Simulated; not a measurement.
# Co: stress in a strained cell

Aim: deform Co (equal xx and yy strain of -1 %) and compute stress, forces and field gradients with LAPW, PAW and all-electron datasets made for the crystal.

Method: DFT PBEsol, scalar-relativistic.

## Step 1: The structure to begin with

Symmetry: P6_3/mmc, No. 194, hexagonal system. Conventional cell: a = 2.519 Å, b = 2.519 Å, c = 4.091 Å, α = 90.00°, β = 90.00°, γ = 120.00°. Co (site symmetry -6m2) is surrounded by 12 Co at 2.51 to 2.52 Å.

Structure file:

```
Co
1.0
     2.51900    0.00000    0.00000
    -1.25950    2.18152    0.00000
     0.00000    0.00000    4.09100
Co
2
Direct
  0.33333 0.66667 0.25000
  0.66667 0.33333 0.75000
```

Atoms are numbered in the order of the input: Co1, Co2.

## Step 2: After the deformation

Space group P6_3/mmc before, P6_3/mmc after.

## Step 3: Full-potential LAPW

Contents of input.yaml:

```yaml
crystal:
  lattice:
    - [2.4938108607, 0.0, 0.0]
    - [-1.2469054304, 2.1597035576, 0.0]
    - [0.0, 0.0, 4.091]
  atoms:
    - { symbol: Co, position: [0.3333333333, 0.6666666667, 0.25], spin: 2.0 }
    - { symbol: Co, position: [0.6666666667, 0.3333333333, 0.75], spin: 2.0 }
magnetization:
  spin_polarized: true
kpoints:
  mp_grid: { grid: [19, 19, 10] }
  band_path:
    path:
      - [0.0, 0.0, 0.0]
      - [0.5, 0.0, 0.0]
      - [0.3333333333, 0.3333333333, 0.0]
      - [0.0, 0.0, 0.0]
      - [0.0, 0.0, 0.5]
      - [0.5, 0.0, 0.5]
      - [0.3333333333, 0.3333333333, 0.5]
      - [0.0, 0.0, 0.5]
      - [0.5, 0.0, 0.5]
    npoints: 5
scf:
  occupations: { method: fermi_dirac, width: 0.05 }
hamiltonian:
  xc: pbesol
  pseudopotentials: { kind: all_electron, lapw: { basis_error: 0.0005 } }
output:
  forces: true
  stress: true
  eigenvalues: true
```

Started as:

```bash
> dft run input.yaml --threads 1 --pin off --max-ram 3072MiB --backend cpu --events-out ev --progress --plain --runs-dir out
```

The log of the run (excerpt; [...] marks lines left out):

```text
LAPW: plane waves up to 9.314 Å⁻¹, error target 5.0e-4 eV per atom; small_component_spin mean_spin; Co in spheres of 1.247 Å, 17 of its electrons in bands, Dirac shells []
[...]
Pseudopotentials: kind: all_electron
Pseudopotential: Co, LAPW, valence charge 17, Koelling and Harmon's equation, gaussian nucleus
Functional definition: PBEsol
[...]
Crystal: 2 atoms, lattice volume = 22.034 Å³
Basis set: ecut = 330.53906121339134 eV, 313 PW (Γ), exchange–correlation at level 2
Bands: 23, of which v1, the nominal top of the filled ones, is band 17 counted from 1 (16 counted from 0)
Symmetry: 24 space group operations
Space group: P63/mmc (ITA 194), of the structure as read, at distance tolerance 2.8e-5 Å
Magnetic group: BNS 194.263 (UNI 1493), of the structure as read, at distance tolerance 2.8e-5 Å
k-points: 240 of 3610
[...]
Starting moments: Σ|m| = 4 μB on 2 of 2 sites
[...]
SCF iter   1: F=—  HF=-75768.678199 eV  |F-HF|=—  |Δ(HF+E_count)|=         —  Δρ=1.66e-2 (↑1.63e-2 ↓1.66e-2)  dr2=9.51e-3  dr2_m=5.07e-2  M=3.306 μB ∫|m|=3.432 μB  β_m=0.30  ethr=2.77e-5  ⟨swp⟩=3.4  Hψ=85806  notcnv=0
[...]
SCF iter   8: F=-75768.812844 eV  HF=-75768.812844 eV  |F-HF|=1.02e-10  |Δ(HF+E_count)|=   4.58e-9  Δρ=5.74e-7 (↑4.75e-7 ↓5.74e-7)  dr2=1.16e-11  dr2_m=5.18e-11  M=3.260 μB ∫|m|=3.564 μB  ethr=2.67e-12  ⟨swp⟩=3.0  Hψ=33959  notcnv=0
[...]
NSCF: frozen V_eff on 41 k-points
SCF converged after 8 iterations
Magnetization: 3.2600 μB (18.6300 up, 15.3700 down)
Absolute magnetization: 3.5642 μB (∫|ρ↑−ρ↓|)
Spin contamination: 0.0524 ħ² per cell (⟨S²⟩ above its minimum at these occupations)
Per-site moments (μB) at R_I (Å): [(1.6801273471821787, 1.2469054117697336), (1.6801273471821787, 1.2469054117697336)]
Free energy (F): -75768.812844 eV
[...]
E sigma→0 (E₀):  -75768.805053 eV
Entropy (-TS):   -0.015582 eV (-7.791 meV/atom)
Fermi energy:    18.565160 eV
[...]
--- Forces (eV/Å), atoms counted from 1 ---
  atom   1  Co     0.00000000    -0.00000000     0.00000000
  atom   2  Co     0.00000000     0.00000000    -0.00000000
[...]
--- Stress (GPa, compression-positive) ---
      -11.285021       0.000000       0.000000
       -0.000000     -11.285021      -0.000000
       -0.000000      -0.000000     -15.495283
  P = ⅓ Tr σ = -12.6884 GPa (-126.884 kbar)
--- Band table (eV; the first three rows and the last of 480) ---
  k-point 0 ↑: bands = ["-77.1913", "-77.1406", "-40.7232", "-40.4460", "-40.4460", "-40.4200", "-40.4037", "-40.4037", "9.5756", "13.4053", "15.8903", "15.9909", "15.9909", "16.2842", "16.2842", "16.6780", "16.6780", "17.7161", "17.7161", "18.1803", "24.4970", "40.3125", "42.8738"]
[...]
```

Run time: 59 s. Hardware: 1 thread of Intel Xeon 6975P-C (Granite Rapids), shared host; peak memory 1 GiB.

In short: pressure -12.69 GPa; no gap; spin moments Co1 1.68 μB.

## Step 4: PAW with frozen cores

Contents of input.yaml:

```yaml
crystal:
  lattice:
    - [2.4938108607, 0.0, 0.0]
    - [-1.2469054304, 2.1597035576, 0.0]
    - [0.0, 0.0, 4.091]
  atoms:
    - { symbol: Co, position: [0.3333333333, 0.6666666667, 0.25], spin: 2.0 }
    - { symbol: Co, position: [0.6666666667, 0.3333333333, 0.75], spin: 2.0 }
magnetization:
  spin_polarized: true
kpoints:
  mp_grid: { grid: [19, 19, 10] }
scf:
  occupations: { method: fermi_dirac, width: 0.05 }
hamiltonian:
  xc: pbesol
  pseudopotentials: { kind: paw }
output:
  forces: true
  stress: true
  eigenvalues: true
  efg: { contact_densities: true }
  write_density: true
  write_potential: true
  elf: true
  volumetric_format: npy
```

Started as:

```bash
> dft run input.yaml --threads 1 --pin off --max-ram 3072MiB --backend cpu --events-out ev --progress --plain --runs-dir out
```

The log of the run:

```text
Engine: dft
Pseudopotentials: kind: paw
Pseudopotential: Co, paw, valence charge 17, recommended cutoff 420 eV (normal)
Functional definition: PBEsol
  exchange = pbesol_x
  correlation = pbesol_c
Crystal: 2 atoms, lattice volume = 22.034 Å³
Basis set: ecut = 420 eV, 403 PW (Γ), exchange–correlation on 36×36×60 points (8 copies of the dense FFT grid, shifted against one another)
Bands: 23, of which v1, the nominal top of the filled ones, is band 17 counted from 1 (16 counted from 0)
Symmetry: 24 space group operations
Space group: P63/mmc (ITA 194), of the structure as read, at distance tolerance 2.8e-5 Å
Magnetic group: BNS 194.263 (UNI 1493), of the structure as read, at distance tolerance 2.8e-5 Å
k-points: 240 of 3610
Non-local potential: Co, projectors of the file, l = 0: 3, l = 1: 2, l = 2: 3, l = 3: 1
PAW form: soft (Blöchl's): semilocal exchange-correlation on the pseudo side does not see the compensation charge
PAW frozen core: Co, regenerated for the run's functional, and the local potential with it (the file was generated under x = pbe(κ = 0.804, μ = 0.2195149727645171), c = pbe(β = 0.06672455060314922))
PAW one-centre angular grid: Co, 590 points (default); XC on 64 Gauss nodes
Initial density: superposition of atomic densities (chi_scale 0.1, normalization cell)
Starting moments: Σ|m| = 4 μB on 2 of 2 sites
Initial wavefunctions: pseudopotential atomic-orbital guess
Functional: x = pbesol(κ = 0.804, μ = 0.12345679012345678), c = pbesol(β = 0.046)
SCF iter   1: F=—  HF=-10185.640747 eV  |F-HF|=—  |Δ(HF+E_count)|=         —  Δρ=8.61e-2 (↑6.76e-2 ↓8.61e-2)  dr2=2.90e0  dr2_m=4.90e-2  M=3.466 μB ∫|m|=3.607 μB  β_m=0.30  ethr=3.10e-3  ⟨swp⟩=5.4  Hψ=41620  notcnv=0
Mixer restart at iter 1: flushing history
preconditioner: auto → none  [metal: Δε(μ)=0.008 eV  Ē_g=9.016 eV  σ=0.050 eV  W_gap=0.04  n_scr=8 (ndim 8)  ℏωp=33.6 eV  f_vac=0.000  D(μ)=1.69/eV (n_scr^D=22)  sad-step TF]
SCF iter   2: F=—  HF=-10184.670699 eV  |F-HF|=—  |Δ(HF+E_count)|=   9.70e-1  Δρ=3.12e-2 (↑1.17e-2 ↓3.12e-2)  dr2=2.05e-1  dr2_m=5.04e-2  M=3.480 μB ∫|m|=3.666 μB  β_m=0.35  ethr=3.10e-3  ⟨swp⟩=2.5  Hψ=22578  notcnv=0  defer=275
SCF iter   3: F=—  HF=-10185.152286 eV  |F-HF|=—  |Δ(HF+E_count)|=   4.82e-1  Δρ=1.61e-2 (↑1.61e-2 ↓7.37e-3)  dr2=1.80e-2  dr2_m=1.84e-2  M=3.428 μB ∫|m|=3.653 μB  β_m=0.52  ethr=6.03e-4  ⟨swp⟩=2.1  Hψ=15104  notcnv=0  defer=275
SCF iter   4: F=—  HF=-10185.703139 eV  |F-HF|=—  |Δ(HF+E_count)|=   5.51e-1  Δρ=1.44e-2 (↑1.44e-2 ↓1.10e-2)  dr2=7.22e-2  dr2_m=3.11e-3  M=3.362 μB ∫|m|=3.620 μB  β_m=0.52  ethr=5.31e-5  ⟨swp⟩=2.2  Hψ=20812  notcnv=0  defer=275
SCF iter   5: F=—  HF=-10185.905371 eV  |F-HF|=—  |Δ(HF+E_count)|=   2.02e-1  Δρ=3.54e-3 (↑2.92e-3 ↓3.54e-3)  dr2=4.45e-3  dr2_m=6.32e-4  M=3.300 μB ∫|m|=3.581 μB  β_m=0.76  ethr=5.31e-5  ⟨swp⟩=2.1  Hψ=22557  notcnv=0  defer=244
SCF iter   6: F=—  HF=-10185.933103 eV  |F-HF|=—  |Δ(HF+E_count)|=   2.77e-2  Δρ=8.66e-4 (↑8.66e-4 ↓6.51e-4)  dr2=1.66e-5  dr2_m=1.05e-4  M=3.268 μB ∫|m|=3.565 μB  β_m=0.88  ethr=1.31e-5  ⟨swp⟩=2.3  Hψ=22572  notcnv=0  defer=204
SCF iter   7: F=—  HF=-10185.934207 eV  |F-HF|=—  |Δ(HF+E_count)|=   1.10e-3  Δρ=2.37e-4 (↑1.24e-4 ↓2.37e-4)  dr2=4.61e-6  dr2_m=5.89e-6  M=3.260 μB ∫|m|=3.561 μB  β_m=0.94  ethr=4.89e-8  ⟨swp⟩=2.1  Hψ=19798  notcnv=0  defer=186
SCF iter   8: F=—  HF=-10185.934224 eV  |F-HF|=—  |Δ(HF+E_count)|=   1.71e-5  Δρ=2.35e-5 (↑2.35e-5 ↓1.75e-5)  dr2=1.88e-7  dr2_m=5.01e-9  M=3.259 μB ∫|m|=3.561 μB  β_m=0.89  ethr=1.36e-8  ⟨swp⟩=2.0  Hψ=15770  notcnv=0  defer=186
SCF iter   9: F=—  HF=-10185.934224 eV  |F-HF|=—  |Δ(HF+E_count)|=   7.65e-8  Δρ=3.25e-6 (↑2.80e-6 ↓3.25e-6)  dr2=5.15e-9  dr2_m=3.76e-11  M=3.259 μB ∫|m|=3.561 μB  β_m=0.90  ethr=5.54e-10  ⟨swp⟩=2.2  Hψ=17068  notcnv=0  defer=186
SCF iter  10: F=-10185.934224 eV  HF=-10185.934224 eV  |F-HF|=1.30e-9  |Δ(HF+E_count)|=   5.30e-9  Δρ=2.26e-6 (↑1.20e-6 ↓2.26e-6)  dr2=1.68e-9  dr2_m=6.36e-11  M=3.259 μB ∫|m|=3.561 μB  ethr=1.52e-11  ⟨swp⟩=6.0  Hψ=57119  notcnv=0
SCF 1 converged in 10 iterations: F = -10185.934224 eV  dr2 = 1.68e-9
SCF converged after 10 iterations
Magnetization: 3.2591 μB (18.6296 up, 15.3704 down)
Absolute magnetization: 3.5615 μB (∫|ρ↑−ρ↓|, with the PAW one-centre terms)
Spin contamination: 0.0522 ħ² per cell (⟨S²⟩ above its minimum at these occupations)
Per-site moments (μB) at R_I (Å): [(1.6990603977440537, 1.0286969800388128), (1.6990603977440522, 1.0286969800388128)]
Free energy (F): -10185.934224 eV
Harris-Foulkes:  -10185.934224 eV  (|F-HF|=1.30e-9)
Internal energy: -10185.918657 eV  (E = F + TS)
E sigma→0 (E₀):  -10185.926441 eV
Entropy (-TS):   -0.015567 eV (-7.784 meV/atom)
Fermi energy:    18.183184 eV
--- Per-component energies (eV) ---
  E_band       = -501.684281
  E_kinetic    = 906.190789
  E_local      = -5707.225072  (includes V_loc(G=0)·N_el)
  E_nonlocal   = 911.277462
  E_hartree    = 2384.706265
  E_xc         = -314.963542
  E_vxc        = -408.302896  (∫ρ·V_xc dr)
  E_paw        = -2964.720418  (= ΣΔE_a)
  E_vpaw       = -973.033208  (= ΣTr[D̂ρ^β])
  E_aug_tail   = 0.000142  (compensation charges beyond the density's cutoff)
  E_ewald      = -5401.561121
  E_core_change = 0.376838  (= ΣΔE_core)
  E_smearing   = -0.015567  (= −TS)
  E_closure    = -0.000000  (closes the sum)
  Σ components = -10185.934224   (vs F -10185.934224, Δ=0.00e0)
--- Forces (eV/Å), atoms counted from 1 ---
  atom   1  Co     0.00000000    -0.00000000     0.00000000
  atom   2  Co    -0.00000000     0.00000000    -0.00000000
  max |Σ_I F_I| component: 9.25e-18 eV/Å
--- Stress (GPa, compression-positive) ---
      -11.212693      -0.000000       0.000000
       -0.000000     -11.212693      -0.000000
        0.000000      -0.000000     -15.436906
  P = ⅓ Tr σ = -12.6208 GPa (-126.208 kbar)
--- PAW observables at the nuclei: V_zz in 10²¹ V/m², potentials from the cell's mean, atoms counted from 1 ---
  atom   1  Co V_zz =    +0.043448   η = 0.0000   by run symmetry: allowed
            electrostatic potential = -3392.195511 V   contact ρ = 114444.702758 e/Å³   contact ρ_s (e/Å³): all electrons -3.487853, valence +1.105664
  atom   2  Co V_zz =    +0.043448   η = 0.0000   by run symmetry: allowed
            electrostatic potential = -3392.195511 V   contact ρ = 114444.702758 e/Å³   contact ρ_s (e/Å³): all electrons -3.487853, valence +1.105664
--- Band table (eV; the first three rows and the last of 480) ---
  k-point 0 ↑: bands = ["-77.5792", "-77.5285", "-41.1060", "-40.8278", "-40.8278", "-40.8016", "-40.7853", "-40.7853", "9.1823", "13.0219", "15.5079", "15.6085", "15.6085", "15.9025", "15.9025", "16.2977", "16.2977", "17.3377", "17.3377", "17.7926", "24.1111", "39.9401", "42.3220"]
  k-point 1 ↑: bands = ["-77.5780", "-77.5297", "-41.0986", "-40.8268", "-40.8268", "-40.8091", "-40.7863", "-40.7863", "9.2803", "12.9956", "15.4830", "15.5845", "15.5845", "15.8773", "15.8773", "16.3553", "16.3553", "17.3317", "17.3317", "17.4043", "24.6987", "39.8992", "41.7915"]
  k-point 2 ↑: bands = ["-77.5744", "-77.5334", "-41.0773", "-40.8310", "-40.8237", "-40.8237", "-40.7894", "-40.7894", "9.5704", "12.8856", "15.4147", "15.5391", "15.5391", "15.8099", "15.8099", "16.4985", "16.4985", "16.5823", "17.3083", "17.3083", "26.1457", "39.3438", "40.3376"]
  k-point 239 ↓: bands = ["-75.4551", "-75.4551", "-39.0411", "-39.0411", "-38.9713", "-38.9713", "-38.8375", "-38.8375", "15.4720", "15.4720", "15.8488", "15.8488", "16.4497", "16.4497", "18.0011", "18.0011", "19.2812", "19.2812", "24.1459", "24.1459", "26.3664", "26.3664", "28.3042"]
```

It took 11 s on 1 thread of Intel Xeon 6975P-C (Granite Rapids), shared host; peak memory 0.53 GiB.

This run gives: pressure -12.62 GPa; no gap; spin moments Co1 1.70 μB; Vzz Co1 0.04 (η = 0.00) (10²¹ V/m²).

Density in a lattice plane of the grid's cell (edges 2.49 and 4.09 Å, at 0.333 of the third edge), which holds Co.

Values in e/Å³, 12 rows by 8 columns:
```
 0.36  0.27  0.29  0.46  1.17  2.18  1.87  0.85
 0.64  0.33  0.38  1.10  6.31 17.78 13.65  3.60
 0.90  0.38  0.44  1.70 13.30 43.14 31.97  6.88
 0.64  0.33  0.38  1.10  5.97 16.21 12.57  3.47
 0.36  0.27  0.29  0.46  1.20  2.30  1.95  0.87
 0.29  0.27  0.28  0.30  0.37  0.44  0.42  0.34
 0.36  0.44  0.43  0.35  0.30  0.30  0.29  0.31
 0.64  1.07  1.02  0.58  0.35  0.30  0.30  0.38
 0.89  1.68  1.61  0.79  0.39  0.30  0.31  0.43
 0.64  1.07  1.03  0.58  0.35  0.29  0.29  0.38
 0.36  0.43  0.43  0.35  0.30  0.28  0.28  0.31
 0.28  0.27  0.27  0.30  0.35  0.39  0.38  0.33
```
Columns run along the first of these edges and rows up along the second, over one cell in 8 and 12 even steps from the bottom left corner. Atoms in the plane (fractional): Co at (0.67, 0.75).

ELF in the same plane.

Values, 12 rows by 8 columns:
```
0.19 0.29 0.26 0.17 0.21 0.29 0.27 0.19
0.17 0.25 0.21 0.20 0.52 0.81 0.75 0.38
0.19 0.23 0.20 0.25 0.72 0.97 0.94 0.55
0.17 0.25 0.21 0.20 0.52 0.85 0.77 0.38
0.19 0.29 0.27 0.17 0.21 0.29 0.27 0.19
0.27 0.26 0.26 0.26 0.22 0.20 0.20 0.23
0.19 0.16 0.17 0.22 0.31 0.35 0.34 0.28
0.17 0.20 0.19 0.18 0.25 0.34 0.32 0.21
0.19 0.25 0.25 0.19 0.22 0.32 0.30 0.19
0.17 0.20 0.20 0.18 0.25 0.34 0.32 0.21
0.19 0.16 0.17 0.22 0.30 0.34 0.34 0.28
0.28 0.26 0.27 0.27 0.22 0.18 0.18 0.23
```
Columns run along the first of these edges and rows up along the second, over one cell in 8 and 12 even steps from the bottom left corner. Atoms in the plane (fractional): Co at (0.67, 0.75).

Both are smooth fields of the valence electrons: close to the nuclei they are not physical.

Spin density (up less down) in a lattice plane of the grid's cell (edges 2.49 and 4.09 Å, at 0.333 of the third edge), which holds Co.

Ten even steps from ' ' (-0.03 e/Å³) to '@' (5.75 e/Å³):
```
                            
                            
                ..::::..    
              ..==****--..  
              ::**@@@@==..  
              ::==****--..  
                ..::::..    
                            
                            
                            
                            
                            
                            
                            
                            
                            
                            
                            
                            
                            
```
Columns run along the first of these edges and rows up along the second, over one cell in 14 and 20 even steps from the bottom left corner. Atoms in the plane (fractional): Co at (0.67, 0.75).

(Continued in part 2 of 2.)
